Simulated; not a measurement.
Wanted: the native input for a run.

```yaml
Task: single point
Functional: PBE
Potentials_or_basis: built-in PAW
Cutoff: "420 eV (not typed: the program's choice for these potentials)"
k_mesh: 8 × 8 × 4
Occupations: fermi-dirac, width 0.05 eV
Spin: no spin polarisation
```

The system is HfTeSe.

```xyz
3
Lattice="3.8840 -0.0388 0.0000 -1.9756 3.3831 0.0000 0.0000 0.0000 6.7696" Properties=species:S:1:pos:R:3 pbc="T T T"
Hf    0.0000    0.0000    6.6461
Te    1.9308    1.1018    1.6972
Se   -0.0224    2.2424    5.1958
```

The cell comes from a database or a generator and needn't be the stable form of this composition.


These files were run (other wordings do the same):

input.yaml

```yaml
crystal:
  lattice:
    - [3.8840129109, -0.0388401291, 0.0]
    - [-1.975642994, 3.3830739141, 0.0]
    - [0.0, 0.0, 6.76957965]
  atoms:
    - { symbol: Hf, position: [0.0, 0.0, 0.98176568] }
    - { symbol: Te, position: [0.6666666667, 0.3333333333, 0.250715] }
    - { symbol: Se, position: [0.3333333333, 0.6666666667, 0.76751931] }
hamiltonian:
  xc: pbe
  pseudopotentials: { kind: paw }
kpoints:
  mp_grid: { grid: [8, 8, 4] }
scf:
  occupations: { method: fermi_dirac, width: 0.05 }
output:
  forces: true
  stress: true
  eigenvalues: true
```

Potentials or basis: built-in PAW.

The run is started by

```bash
$ dft run input.yaml --threads 2 --pin off --max-ram 5632MiB --backend cpu --events-out ev --progress --plain --runs-dir out
```

It gave:

```json
{"Pressure": "1.1 GPa", "Largest force": "0.305 eV/Å", "Band gap on the k mesh": "none (metal or under the smearing width)"}
```

Wall time 15 s on 2 threads of Arm Neoverse V2, with other jobs on the host, peak memory 0.57 GiB.
